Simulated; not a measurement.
# GeSb4Te4: interstitial B, part 2 of 4

What does interstitial B do to the electrons of GeSb4Te4 (P-3m1 host)? The defect is relaxed in a supercell and its densities are compared with the perfect crystal's.

DFT PBE, scalar-relativistic, plane waves, PAW. Earlier steps stand in the parts before.

**3. Relaxing the defect cell**

Atoms within 3.2 Å of the site are nudged at random by about 0.03 Å, and the nearest get small starting moments, so that symmetry and spin can break.

Input file input.yaml:

```yaml
crystal:
  lattice:
    - [8.668499, 0.0, 0.0]
    - [-4.334249, 7.50714, 0.0]
    - [0.0, 0.0, 17.367316]
  atoms:
    - { symbol: Ge, position: [0.0, 0.0, 0.0] }
    - { symbol: Ge, position: [0.0, 0.5, 0.0] }
    - { symbol: Ge, position: [0.5, 0.0, 0.0] }
    - { symbol: Ge, position: [0.5, 0.5, 0.0] }
    - { symbol: Sb, position: [0.166667, 0.333333, 0.54452] }
    - { symbol: Sb, position: [0.166667, 0.833333, 0.54452] }
    - { symbol: Sb, position: [0.666667, 0.333333, 0.54452] }
    - { symbol: Sb, position: [0.666667, 0.833333, 0.54452] }
    - { symbol: Sb, position: [0.333333, 0.166667, 0.45548] }
    - { symbol: Sb, position: [0.333333, 0.666667, 0.45548] }
    - { symbol: Sb, position: [0.833333, 0.166667, 0.45548] }
    - { symbol: Sb, position: [0.833333, 0.666667, 0.45548] }
    - { symbol: Sb, position: [0.333333, 0.166667, 0.78579] }
    - { symbol: Sb, position: [0.3340806926, 0.6634613867, 0.7836018387], spin: 0.5 }
    - { symbol: Sb, position: [0.8407908947, 0.1676282607, 0.785963445], spin: 0.5 }
    - { symbol: Sb, position: [0.833333, 0.666667, 0.78579] }
    - { symbol: Sb, position: [0.166667, 0.333333, 0.21421] }
    - { symbol: Sb, position: [0.166667, 0.833333, 0.21421] }
    - { symbol: Sb, position: [0.666667, 0.333333, 0.21421] }
    - { symbol: Sb, position: [0.666667, 0.833333, 0.21421] }
    - { symbol: Te, position: [0.1661293131, 0.3312793063, 0.8985023091], spin: 0.5 }
    - { symbol: Te, position: [0.166667, 0.833333, 0.9018] }
    - { symbol: Te, position: [0.666667, 0.333333, 0.9018] }
    - { symbol: Te, position: [0.666667, 0.833333, 0.9018] }
    - { symbol: Te, position: [0.333333, 0.166667, 0.0982] }
    - { symbol: Te, position: [0.333333, 0.666667, 0.0982] }
    - { symbol: Te, position: [0.833333, 0.166667, 0.0982] }
    - { symbol: Te, position: [0.833333, 0.666667, 0.0982] }
    - { symbol: Te, position: [0.0, 0.0, 0.687221] }
    - { symbol: Te, position: [0.0066807912, 0.5090433166, 0.6870027633], spin: 0.5 }
    - { symbol: Te, position: [0.5, 0.0, 0.687221] }
    - { symbol: Te, position: [0.4995599017, 0.4979923542, 0.6878275674] }
    - { symbol: Te, position: [0.0, 0.0, 0.312779] }
    - { symbol: Te, position: [0.0, 0.5, 0.312779] }
    - { symbol: Te, position: [0.5, 0.0, 0.312779] }
    - { symbol: Te, position: [0.5, 0.5, 0.312779] }
    - { symbol: B, position: [0.1674084705, 0.4152461352, 0.7498364637], spin: 0.5 }
magnetization:
  spin_polarized: true
basis:
  ecutwfc: 420
  fft_grid_basis: typed
kpoints:
  mp_grid: { grid: [3, 3, 1] }
hamiltonian:
  xc: pbe
  pseudopotentials: { kind: paw }
scf:
  occupations: { method: gaussian, width: 0.05 }
output:
  forces: true
  stress: false
  eigenvalues: false
  bader: false
  write_density: false
  volumetric_format: npy
  populations: true
relax:
  adjacent_minimum: "off"
  max_steps: 30
  f_tol: 0.05
```

On the command line:

```bash
$ dft run input.yaml --threads 8 --pin off --max-ram 16384MiB --backend cpu --events-out ev --progress --plain --runs-dir out
```

What it wrote:

```text
settings of this run that can trade accuracy for cost: output.eigenvalues: false. Do not mix this run's numbers with those of runs without the same settings; the input reference describes each key
Warning: RAYON_NUM_THREADS=8 ignored (pool sized by the plan → 8); use --threads N
Engine: dft, x86_64-unknown-linux-gnu
[... 4 set-up lines as earlier in the session ...]
Pseudopotential: B, paw, valence charge 3, recommended cutoff 420 eV (normal), B.paw
[... 1 set-up line as earlier in the session ...]
  parameter kappa = 0.804
  parameter beta = 0.06672455060314922
  exchange = pbe_x(kappa = kappa, mu = beta*pi^2/3)
  correlation = pbe_c(beta = beta)
Crystal: 37 atoms, lattice volume = 1130.189 Å³
Basis set: ecut = 420 eV, 22121 PW (Γ), exchange–correlation on 120×120×240 points (8 copies of the dense FFT grid, shifted against one another)
Bands: 335, of which v1, the nominal top of the filled ones, is band 278 counted from 1 (277 counted from 0)
Symmetry: 1 space group operations
Space group: P1 (ITA 1), of the structure as read, at distance tolerance 1.0e-4 Å
Magnetic group: BNS 1.1 (UNI 1), of the structure as read, at distance tolerance 1.0e-4 Å
k-points: 5 of 9 (time reversal used)
Non-local potential: Ge, projectors of the file, l = 0: 2, l = 1: 2, l = 2: 3, l = 3: 1
Non-local potential: Sb, projectors of the file, l = 0: 2, l = 1: 2, l = 2: 2, l = 3: 2
Non-local potential: Te, projectors of the file, l = 0: 2, l = 1: 2, l = 2: 2, l = 3: 2
Non-local potential: B, projectors of the file, l = 0: 2, l = 1: 2, l = 2: 1
PAW form: soft (Blöchl's): semilocal exchange-correlation on the pseudo side does not see the compensation charge
PAW one-centre angular grid: Ge, 590 points (default); XC on 64 Gauss nodes
PAW one-centre angular grid: Sb, 590 points (default); XC on 64 Gauss nodes
PAW one-centre angular grid: Te, 590 points (default); XC on 64 Gauss nodes
PAW one-centre angular grid: B, 110 points (default); XC on 64 Gauss nodes
Initial density: superposition of atomic densities (chi_scale 0.1, normalization cell)
Starting moments: Σ|m| = 2.5 μB on 5 of 37 sites
Initial wavefunctions: pseudopotential atomic-orbital guess
Functional: x = pbe(κ = 0.804, μ = 0.2195149727645171), c = pbe(β = 0.06672455060314922)
iter 1 solved again at ethr=2.42e-3 eV; its pass at ethr=3.10e-3 eV (dr2=1.34e1 eV) is discarded
SCF iter   1: F=—  HF=-232766.946946 eV  |F-HF|=—  |Δ(HF+E_count)|=         —  Δρ=1.40e-2 (↑1.34e-2 ↓1.40e-2)  dr2=1.35e1  dr2_m=7.38e-1  M=0.186 μB ∫|m|=0.425 μB  β_m=0.30  ethr=2.42e-3  ⟨swp⟩=2.6  Hψ=17579  notcnv=0
preconditioner: auto → Kerker (q_TF=auto, 2.423 Å⁻¹)  [metal: Δε(μ)=0.021 eV  Ē_g=8.132 eV  σ=0.050 eV  W_gap=0.23  n_scr=270 (ndim 8)  ℏωp=15.4 eV  f_vac=0.002  D(μ)=5.77/eV (n_scr^D=22)]
spin=Collinear: Kerker preconditioning applied to the charge; magnetization (m = ρ↑ − ρ↓) channel mixes plain (no charge-response kernel on spin).
SCF iter   2: F=—  HF=-232765.809954 eV  |F-HF|=—  |Δ(HF+E_count)|=    1.14e0  Δρ=9.47e-3 (↑9.20e-3 ↓9.47e-3)  dr2=5.62e0  dr2_m=3.64e-1  M=0.300 μB ∫|m|=0.384 μB  β_m=0.30  ethr=2.42e-3  ⟨swp⟩=2.0  Hψ=4003  notcnv=0
SCF iter   3: F=—  HF=-232765.125990 eV  |F-HF|=—  |Δ(HF+E_count)|=   6.84e-1  Δρ=5.20e-3 (↑5.20e-3 ↓5.08e-3)  dr2=8.77e-1  dr2_m=1.78e-1  M=0.497 μB ∫|m|=0.520 μB  β_m=0.30  ethr=1.01e-3  ⟨swp⟩=4.0  Hψ=5146  notcnv=0  defer=188
SCF iter   4: F=—  HF=-232765.064331 eV  |F-HF|=—  |Δ(HF+E_count)|=   6.17e-2  Δρ=3.14e-3 (↑3.14e-3 ↓3.05e-3)  dr2=1.44e-1  dr2_m=8.98e-2  M=0.449 μB ∫|m|=0.471 μB  β_m=0.30  ethr=1.58e-4  ⟨swp⟩=2.0  Hψ=3893  notcnv=0  defer=491
SCF iter   5: F=—  HF=-232765.074609 eV  |F-HF|=—  |Δ(HF+E_count)|=   1.03e-2  Δρ=2.18e-3 (↑2.18e-3 ↓2.18e-3)  dr2=5.73e-2  dr2_m=4.53e-2  M=0.415 μB ∫|m|=0.437 μB  β_m=0.30  ethr=2.59e-5  ⟨swp⟩=2.0  Hψ=3555  notcnv=0  defer=491
SCF iter   6: F=—  HF=-232765.080838 eV  |F-HF|=—  |Δ(HF+E_count)|=   6.23e-3  Δρ=1.53e-3 (↑1.48e-3 ↓1.53e-3)  dr2=5.34e-3  dr2_m=2.28e-2  M=0.413 μB ∫|m|=0.433 μB  β_m=0.30  ethr=1.03e-5  ⟨swp⟩=2.0  Hψ=4662  notcnv=0  defer=491
SCF iter   7: F=—  HF=-232765.083559 eV  |F-HF|=—  |Δ(HF+E_count)|=   2.72e-3  Δρ=1.09e-3 (↑1.06e-3 ↓1.09e-3)  dr2=3.08e-3  dr2_m=1.15e-2  M=0.401 μB ∫|m|=0.420 μB  β_m=0.30  ethr=9.62e-7  ⟨swp⟩=2.0  Hψ=4172  notcnv=0  defer=491
Mixer restart at iter 7: flushing history
spin-set hold released at iteration 7 (site moments contracting): the magnetisation degrees of freedom join the quasi-Newton model from the next iteration; the mixer history was flushed
SCF iter   8: F=—  HF=-232765.085253 eV  |F-HF|=—  |Δ(HF+E_count)|=   1.69e-3  Δρ=7.82e-4 (↑7.57e-4 ↓7.82e-4)  dr2=2.33e-3  dr2_m=5.88e-3  M=0.390 μB ∫|m|=0.409 μB  β_m=0.65  ethr=5.54e-7  ⟨swp⟩=2.0  Hψ=3472  notcnv=0  defer=491
SCF iter   9: F=—  HF=-232765.087655 eV  |F-HF|=—  |Δ(HF+E_count)|=   2.40e-3  Δρ=8.12e-5 (↑7.70e-5 ↓8.12e-5)  dr2=8.84e-4  dr2_m=4.34e-5  M=0.350 μB ∫|m|=0.371 μB  β_m=0.82  ethr=4.21e-7  ⟨swp⟩=2.0  Hψ=4158  notcnv=0  defer=491
SCF iter  10: F=—  HF=-232765.087827 eV  |F-HF|=—  |Δ(HF+E_count)|=   1.72e-4  Δρ=5.15e-5 (↑4.41e-5 ↓5.15e-5)  dr2=3.40e-4  dr2_m=1.49e-5  M=0.328 μB ∫|m|=0.348 μB  β_m=0.80  ethr=1.59e-7  ⟨swp⟩=2.0  Hψ=4041  notcnv=0  defer=491
SCF iter  11: F=—  HF=-232765.087891 eV  |F-HF|=—  |Δ(HF+E_count)|=   6.41e-5  Δρ=3.14e-5 (↑3.01e-5 ↓3.14e-5)  dr2=6.55e-5  dr2_m=7.67e-6  M=0.300 μB ∫|m|=0.318 μB  β_m=0.78  ethr=6.13e-8  ⟨swp⟩=2.2  Hψ=4045  notcnv=0  defer=491
SCF iter  12: F=—  HF=-232765.087920 eV  |F-HF|=—  |Δ(HF+E_count)|=   2.87e-5  Δρ=2.38e-5 (↑2.35e-5 ↓2.38e-5)  dr2=7.07e-6  dr2_m=5.25e-6  M=0.282 μB ∫|m|=0.299 μB  β_m=0.89  ethr=1.13e-8  ⟨swp⟩=4.0  Hψ=8241  notcnv=0
SCF iter  13: F=—  HF=-232765.087958 eV  |F-HF|=—  |Δ(HF+E_count)|=   3.84e-5  Δρ=1.88e-5 (↑1.54e-5 ↓1.88e-5)  dr2=2.79e-6  dr2_m=2.92e-6  M=0.261 μB ∫|m|=0.276 μB  β_m=0.94  ethr=1.27e-9  ⟨swp⟩=4.0  Hψ=8124  notcnv=0
SCF iter  14: F=—  HF=-232765.087968 eV  |F-HF|=—  |Δ(HF+E_count)|=   1.02e-5  Δρ=1.54e-5 (↑1.54e-5 ↓1.53e-5)  dr2=6.82e-7  dr2_m=2.39e-6  M=0.253 μB ∫|m|=0.267 μB  β_m=0.57  ethr=5.03e-10  ⟨swp⟩=3.1  Hψ=7147  notcnv=0
SCF iter  15: F=—  HF=-232765.087993 eV  |F-HF|=—  |Δ(HF+E_count)|=   2.48e-5  Δρ=1.11e-5 (↑1.09e-5 ↓1.11e-5)  dr2=1.61e-7  dr2_m=1.24e-6  M=0.228 μB ∫|m|=0.241 μB  β_m=0.99  ethr=1.23e-10  ⟨swp⟩=4.0  Hψ=8124  notcnv=0
SCF iter  16: F=—  HF=-232765.088015 eV  |F-HF|=—  |Δ(HF+E_count)|=   2.20e-5  Δρ=7.18e-6 (↑7.18e-6 ↓6.27e-6)  dr2=4.49e-7  dr2_m=4.51e-7  M=0.195 μB ∫|m|=0.206 μB  β_m=0.99  ethr=2.90e-11  ⟨swp⟩=4.0  Hψ=8126  notcnv=0
SCF iter  17: F=-232765.088023 eV  HF=-232765.088022 eV  |F-HF|=2.76e-7  |Δ(HF+E_count)|=   7.06e-6  Δρ=5.29e-6 (↑5.04e-6 ↓5.29e-6)  dr2=1.90e-7  dr2_m=2.64e-7  M=0.179 μB ∫|m|=0.189 μB  ethr=2.90e-11  ⟨swp⟩=4.0  Hψ=7645  notcnv=0
SCF 1 converged in 17 iterations: F = -232765.088023 eV  dr2 = 1.90e-7
relax step   1: F+E_penalty+E_count = -232765.08802259 eV  Δ(F+E_penalty+E_count) = +0.000e0 eV  max|allowed force component| = 4.191e0 eV/Å  Δτ_max = 0.0000 Å  (17 SCF iters, dr2 threshold 6.25e-5 eV, accepted)
[... from here on, the SCF cycles and remarks between the steps are left out ...]
relax step   2: F+E_penalty+E_count = -232765.95713035 eV  Δ(F+E_penalty+E_count) = -8.691e-1 eV  max|allowed force component| = 7.846e-1 eV/Å  Δτ_max = 0.1946 Å  (8 SCF iters, dr2 threshold 1.00e-4 eV, accepted)
relax step   3: F+E_penalty+E_count = -232766.32466782 eV  Δ(F+E_penalty+E_count) = -3.675e-1 eV  max|allowed force component| = 7.623e-1 eV/Å  Δτ_max = 0.1924 Å  (7 SCF iters, dr2 threshold 3.85e-5 eV, accepted)
relax step   4: F+E_penalty+E_count = -232766.57005002 eV  Δ(F+E_penalty+E_count) = -2.454e-1 eV  max|allowed force component| = 7.961e-1 eV/Å  Δτ_max = 0.1970 Å  (7 SCF iters, dr2 threshold 3.63e-5 eV, accepted)
relax step   5: F+E_penalty+E_count = -232766.81916326 eV  Δ(F+E_penalty+E_count) = -2.491e-1 eV  max|allowed force component| = 5.491e-1 eV/Å  Δτ_max = 0.1996 Å  (6 SCF iters, dr2 threshold 1.00e-4 eV, accepted)
relax step   6: F+E_penalty+E_count = -232767.04008023 eV  Δ(F+E_penalty+E_count) = -2.209e-1 eV  max|allowed force component| = 4.988e-1 eV/Å  Δτ_max = 0.2000 Å  (8 SCF iters, dr2 threshold 1.00e-4 eV, accepted)
relax step   7: F+E_penalty+E_count = -232767.17168398 eV  Δ(F+E_penalty+E_count) = -1.316e-1 eV  max|allowed force component| = 3.754e-1 eV/Å  Δτ_max = 0.1948 Å  (7 SCF iters, dr2 threshold 1.00e-4 eV, accepted)
relax step   8: F+E_penalty+E_count = -232767.22906279 eV  Δ(F+E_penalty+E_count) = -5.738e-2 eV  max|allowed force component| = 2.009e-1 eV/Å  Δτ_max = 0.1154 Å  (7 SCF iters, dr2 threshold 7.98e-5 eV, accepted)
relax step   9: F+E_penalty+E_count = -232767.23409574 eV  Δ(F+E_penalty+E_count) = -5.033e-3 eV  max|allowed force component| = 2.093e-1 eV/Å  Δτ_max = 0.1419 Å  (8 SCF iters, dr2 threshold 1.16e-5 eV, accepted)
relax step  10: F+E_penalty+E_count = -232767.24126056 eV  Δ(F+E_penalty+E_count) = -7.165e-3 eV  max|allowed force component| = 8.922e-2 eV/Å  Δτ_max = 0.1150 Å  (8 SCF iters, dr2 threshold 1.25e-5 eV, accepted)
relax step  11: F+E_penalty+E_count = -232767.25290686 eV  Δ(F+E_penalty+E_count) = -1.165e-2 eV  max|allowed force component| = 3.349e-2 eV/Å  Δτ_max = 0.0469 Å  (9 SCF iters, accepted)
SCF converged after 9 iterations
Magnetization: 0.0000 μB (277.5000 up, 277.5000 down)
Absolute magnetization: 0.0000 μB (∫|ρ↑−ρ↓|, with the PAW one-centre terms)
Spin contamination: 0.0000 ħ² per cell (⟨S²⟩ above its minimum at these occupations)
Per-site moments (μB) at R_I (Å): [(4.856309528551003e-7, 1.1894281395410242), (5.882832767020927e-8, 1.2130501423299185), (3.154847720667988e-7, 1.1643869549456378), (4.34208523322531e-7, 1.1821020064160783), (1.9065521856796044e-8, 1.21244257754451), (1.136891956690012e-7, 1.212293954156648), (3.083710136826465e-8, 1.2102164392869157), (-8.063061168434494e-8, 1.2135364779216857), (6.131992540598507e-7, 1.2102164392869157), (1.1457836876519747e-7, 1.212293954156648), (1.5866432233972633e-7, 1.2114201604553438), (1.665906921189897e-7, 1.2143222630267756), (3.676652517841982e-8, 1.2078223207712966), (4.675256319374378e-7, 0.9329827479744889), (4.92751787438901e-7, 0.932650283396748), (1.9328813249172336e-7, 1.2061725252179083), (2.171429559474982e-7, 1.2264726650675828), (1.9912308484433347e-7, 1.2332911118043017), (2.057203397547844e-7, 1.2496695304288408), (8.920552589992061e-8, 1.2445107392702266), (6.85894667993618e-8, 1.2130501423299185), (-1.3465415887487484e-7, 1.2165865707762085), (-1.3593757745213672e-7, 1.2079440417055873), (2.0873938007326968e-7, 1.1821020064160783), (1.6281287942951885e-8, 1.1643869549456378), (2.3975486521783777e-8, 1.2261438348148221), (3.462612814120379e-8, 1.2380842038644568), (8.866442094120216e-8, 1.1998410459538773), (-3.513722982566879e-7, 1.2146048862852372), (1.0589595242990857e-6, 0.8646293676572211), (-4.9598342039374705e-8, 1.2078223207712966), (-1.6116312905612855e-7, 1.2140679174889173), (4.4503373150728614e-8, 1.2445107392702266), (-6.695503482926242e-8, 1.2264726650675828), (8.922075403681826e-8, 1.2332911118043017), (8.762975816626852e-8, 1.2478910504945093), (-6.1245260180142925e-6, 0.8646293676572211)]
Free energy (F): -232767.252907 eV
Harris-Foulkes:  -232767.252907 eV  (|F-HF|=1.22e-9)
Internal energy: -232767.246403 eV  (E = F + TS)
E sigma→0 (E₀):  -232767.249655 eV
Entropy (-TS):   -0.006504 eV (-0.176 meV/atom)
Fermi energy:    9.302225 eV
--- Per-component energies (eV) ---
  E_band       = -7550.009306
  E_kinetic    = 6667.182372
  E_local      = -57147.487526  (includes V_loc(G=0)·N_el)
  E_nonlocal   = 2489.443847
  E_hartree    = 29557.625454
  E_xc         = -4531.340745
  E_vxc        = -3491.771743  (∫ρ·V_xc dr)
  E_paw        = -155926.975524  (= ΣΔE_a)
  E_vpaw       = -15182.624059  (= ΣTr[D̂ρ^β])
  E_aug_tail   = -0.001790  (compensation charges beyond the density's cutoff)
  E_ewald      = -53875.692491
  E_smearing   = -0.006504  (= −TS)
  E_closure    = 0.000000  (closes the sum)
  Σ components = -232767.252907   (vs F -232767.252907, Δ=0.00e0)
--- Forces (eV/Å), atoms counted from 1 ---
  atom   1  Ge    -0.00107466    -0.00043865     0.01314151
  atom   2  Ge     0.00858661     0.00780497     0.00171190
  atom   3  Ge    -0.01094278    -0.00174236     0.00270417
  atom   4  Ge    -0.01604129    -0.00685317     0.01570687
  atom   5  Sb     0.00187596    -0.00253405    -0.00729424
  atom   6  Sb     0.00734956     0.00655416    -0.01120795
  atom   7  Sb     0.00462309     0.00072962    -0.00855197
  atom   8  Sb     0.00276326     0.00181039    -0.00582546
  atom   9  Sb     0.00117860     0.00172016     0.01532303
  atom  10  Sb    -0.00404290     0.00193157     0.00940247
  atom  11  Sb    -0.00272105     0.00640279     0.01075354
  atom  12  Sb     0.00071887    -0.00147029     0.01061468
  atom  13  Sb    -0.01965991     0.01065383     0.01640124
  atom  14  Sb     0.00284927    -0.02139947     0.01007116
  atom  15  Sb     0.00769395     0.00084397     0.00740911
  atom  16  Sb    -0.00184379    -0.00239756    -0.00198230
  atom  17  Sb    -0.00967399     0.00319942    -0.01452872
  atom  18  Sb    -0.00679281    -0.00333570    -0.01001356
  atom  19  Sb    -0.00651233     0.00668704    -0.00471129
  atom  20  Sb     0.00316870     0.00537661    -0.02460160
  atom  21  Te    -0.02815969     0.01486810    -0.03349246
  atom  22  Te     0.00510375     0.00330328    -0.01656986
  atom  23  Te     0.00760650     0.00219757    -0.02029748
  atom  24  Te    -0.02648109     0.01120229    -0.00731149
  atom  25  Te     0.00256239     0.01031465     0.02424472
  atom  26  Te    -0.00214679    -0.00821393     0.01594538
  atom  27  Te    -0.00709786     0.00309401     0.01512467
  atom  28  Te     0.01335818     0.00129146     0.01793906
  atom  29  Te     0.00502962    -0.00008862     0.00001216
  atom  30  Te    -0.00020115    -0.00773582    -0.01625829
  atom  31  Te     0.01767637    -0.00018160    -0.00764949
  atom  32  Te     0.00625017    -0.00502462     0.00318727
  atom  33  Te     0.01436313    -0.00497882     0.00060384
  atom  34  Te     0.01071375    -0.01101017    -0.00413992
  atom  35  Te     0.00194360    -0.00611164     0.00144260
  atom  36  Te     0.01327061    -0.01733019    -0.00107137
  atom  37  B      0.00471970     0.00083792     0.00376408
  max |Σ_I F_I| component: 2.29e-5 eV/Å
--- Relaxed structure (11 steps of the walk, 11 accepted, 0 SCFs on fresh bases) ---
  F+E_penalty+E_count = -232767.25290686 eV   max|allowed force component| = 3.349e-2 eV/Å
  atoms:
    - { symbol: Ge, position: [0.005155503833546765, -0.009639569767336544, 0.0008558563548313754] }
    - { symbol: Ge, position: [0.011943498846459066, 0.49244612194922666, 0.0019387571772965955] }
    - { symbol: Ge, position: [0.4966933425781554, 0.009592857828000146, 0.009009084774382413] }
    - { symbol: Ge, position: [0.5264255630663915, 0.5073860335021816, 0.0019050378464449032] }
    - { symbol: Sb, position: [0.16514045442102612, 0.330299761713133, 0.5396169364005601] }
    - { symbol: Sb, position: [0.17703871427766354, 0.8478011371836321, 0.5352079277319319] }
    - { symbol: Sb, position: [0.6438019984805686, 0.3139168245188529, 0.5346898517053041] }
    - { symbol: Sb, position: [0.6660206273884048, 0.8274502123545628, 0.5436666563388354] }
    - { symbol: Sb, position: [0.3220878468659828, 0.17164633252914188, 0.4392295198244781] }
    - { symbol: Sb, position: [0.3360074706751324, 0.6657165482885667, 0.4523306350167649] }
    - { symbol: Sb, position: [0.8291592452640585, 0.15785566552216293, 0.45246664897633637] }
    - { symbol: Sb, position: [0.8308849205613483, 0.6613832330213033, 0.4527345990894589] }
    - { symbol: Sb, position: [0.34992556802140146, 0.15510359954207778, 0.7896561418641217] }
    - { symbol: Sb, position: [0.3287140859709634, 0.6463997739816881, 0.7895274679596915] }
    - { symbol: Sb, position: [0.8804828519646164, 0.19197704188669593, 0.7938205102020839] }
    - { symbol: Sb, position: [0.8278901341937748, 0.6809127674945075, 0.8004692971388973] }
    - { symbol: Sb, position: [0.16670733163739843, 0.3359187635623021, 0.215822528693122] }
    - { symbol: Sb, position: [0.17748014129565404, 0.8352226770360976, 0.21294430079751822] }
    - { symbol: Sb, position: [0.6708851621949783, 0.3304782318377413, 0.21253568240489518] }
    - { symbol: Sb, position: [0.6724722906456916, 0.8295212899260446, 0.21091903740182708] }
    - { symbol: Te, position: [0.1769484371778463, 0.324718800008145, 0.9125811949368385] }
    - { symbol: Te, position: [0.17306582688057434, 0.8293207063706745, 0.9080263626377967] }
    - { symbol: Te, position: [0.6725029408585719, 0.32987813312117675, 0.9080725136154114] }
    - { symbol: Te, position: [0.6812634048618378, 0.8268505330729954, 0.9116177650916824] }
    - { symbol: Te, position: [0.3386895108970579, 0.1624412101150167, 0.1004446583856636] }
    - { symbol: Te, position: [0.3378527538484389, 0.6628749240710194, 0.09906382640834155] }
    - { symbol: Te, position: [0.8378484422241582, 0.16242869838374907, 0.0993884822812194] }
    - { symbol: Te, position: [0.8387333528955214, 0.6610627269327124, 0.10102272897851101] }
    - { symbol: Te, position: [0.009302717762653982, 0.003344947466743362, 0.6953711350462568] }
    - { symbol: Te, position: [-0.049404084348103505, 0.5443042535427832, 0.6519814143870953] }
    - { symbol: Te, position: [0.5036875621395952, -0.009669843364286347, 0.6924005183734206] }
    - { symbol: Te, position: [0.5011628292771145, 0.49401905706318805, 0.6947685954870313] }
    - { symbol: Te, position: [0.0012700080849896152, -0.004462611406655243, 0.3108058165253784] }
    - { symbol: Te, position: [0.002110647695885731, 0.4986999055890981, 0.31217317746195566] }
    - { symbol: Te, position: [0.5058896829486706, -0.003739737075946937, 0.3103174064043537] }
    - { symbol: Te, position: [0.5036756450552984, 0.4985165987782669, 0.3113063448532821] }
    - { symbol: B, position: [0.06180063335667371, 0.45600615312074166, 0.7362239686269807] }
--- Löwdin populations: 37 sites ---
  site symbol       q [e]    m [muB]
     0     Ge     14.0986     0.0000
     1     Ge     14.0824     0.0000
     2     Ge     14.0822     0.0000
     3     Ge     14.0961     0.0000
     4     Sb     14.9815     0.0000
     5     Sb     14.9470     0.0000
     6     Sb     14.9588    -0.0000
     7     Sb     14.9919    -0.0000
     8     Sb     15.0040     0.0000
     9     Sb     14.9698     0.0000
    10     Sb     14.9689     0.0000
    11     Sb     14.9801     0.0000
    12     Sb     14.7317     0.0000
    13     Sb     14.6143     0.0000
    14     Sb     14.6132     0.0000
    15     Sb     14.7196     0.0000
    16     Sb     14.7491     0.0000
    17     Sb     14.7416     0.0000
    18     Sb     14.7410     0.0000
    19     Sb     14.7648     0.0000
    20     Te     15.9759     0.0000
    21     Te     16.0187    -0.0000
    22     Te     16.0150    -0.0000
    23     Te     15.9576     0.0000
    24     Te     16.0034     0.0000
    25     Te     16.0293     0.0000
    26     Te     16.0267     0.0000
    27     Te     16.0195     0.0000
    28     Te     16.0305    -0.0000
    29     Te     15.7324     0.0000
    30     Te     16.1086    -0.0000
    31     Te     16.0320    -0.0000
    32     Te     16.0383     0.0000
    33     Te     16.0414    -0.0000
    34     Te     16.0529     0.0000
    35     Te     16.0364     0.0000
    36      B      3.6821    -0.0000
  spilling = 0.002456 (of n_electrons = 555.000000)
settings of this run that can trade accuracy for cost: output.eigenvalues: false. Do not mix this run's numbers with those of runs without the same settings; the input reference describes each key
```

Run time: 7.4 min. Hardware: 8 threads of Intel Xeon 6975P-C (Granite Rapids), shared host; peak memory 12 GiB.

```csv
step,energy from step 1 (eV),largest force component (eV/Å)
1,0.000,4.191
2,-0.869,0.785
3,-1.237,0.762
4,-1.482,0.796
5,-1.731,0.549
6,-1.952,0.499
7,-2.084,0.375
8,-2.141,0.201
9,-2.146,0.209
10,-2.153,0.089
11,-2.165,0.033
```

(Part 2 of 4 ends here.)
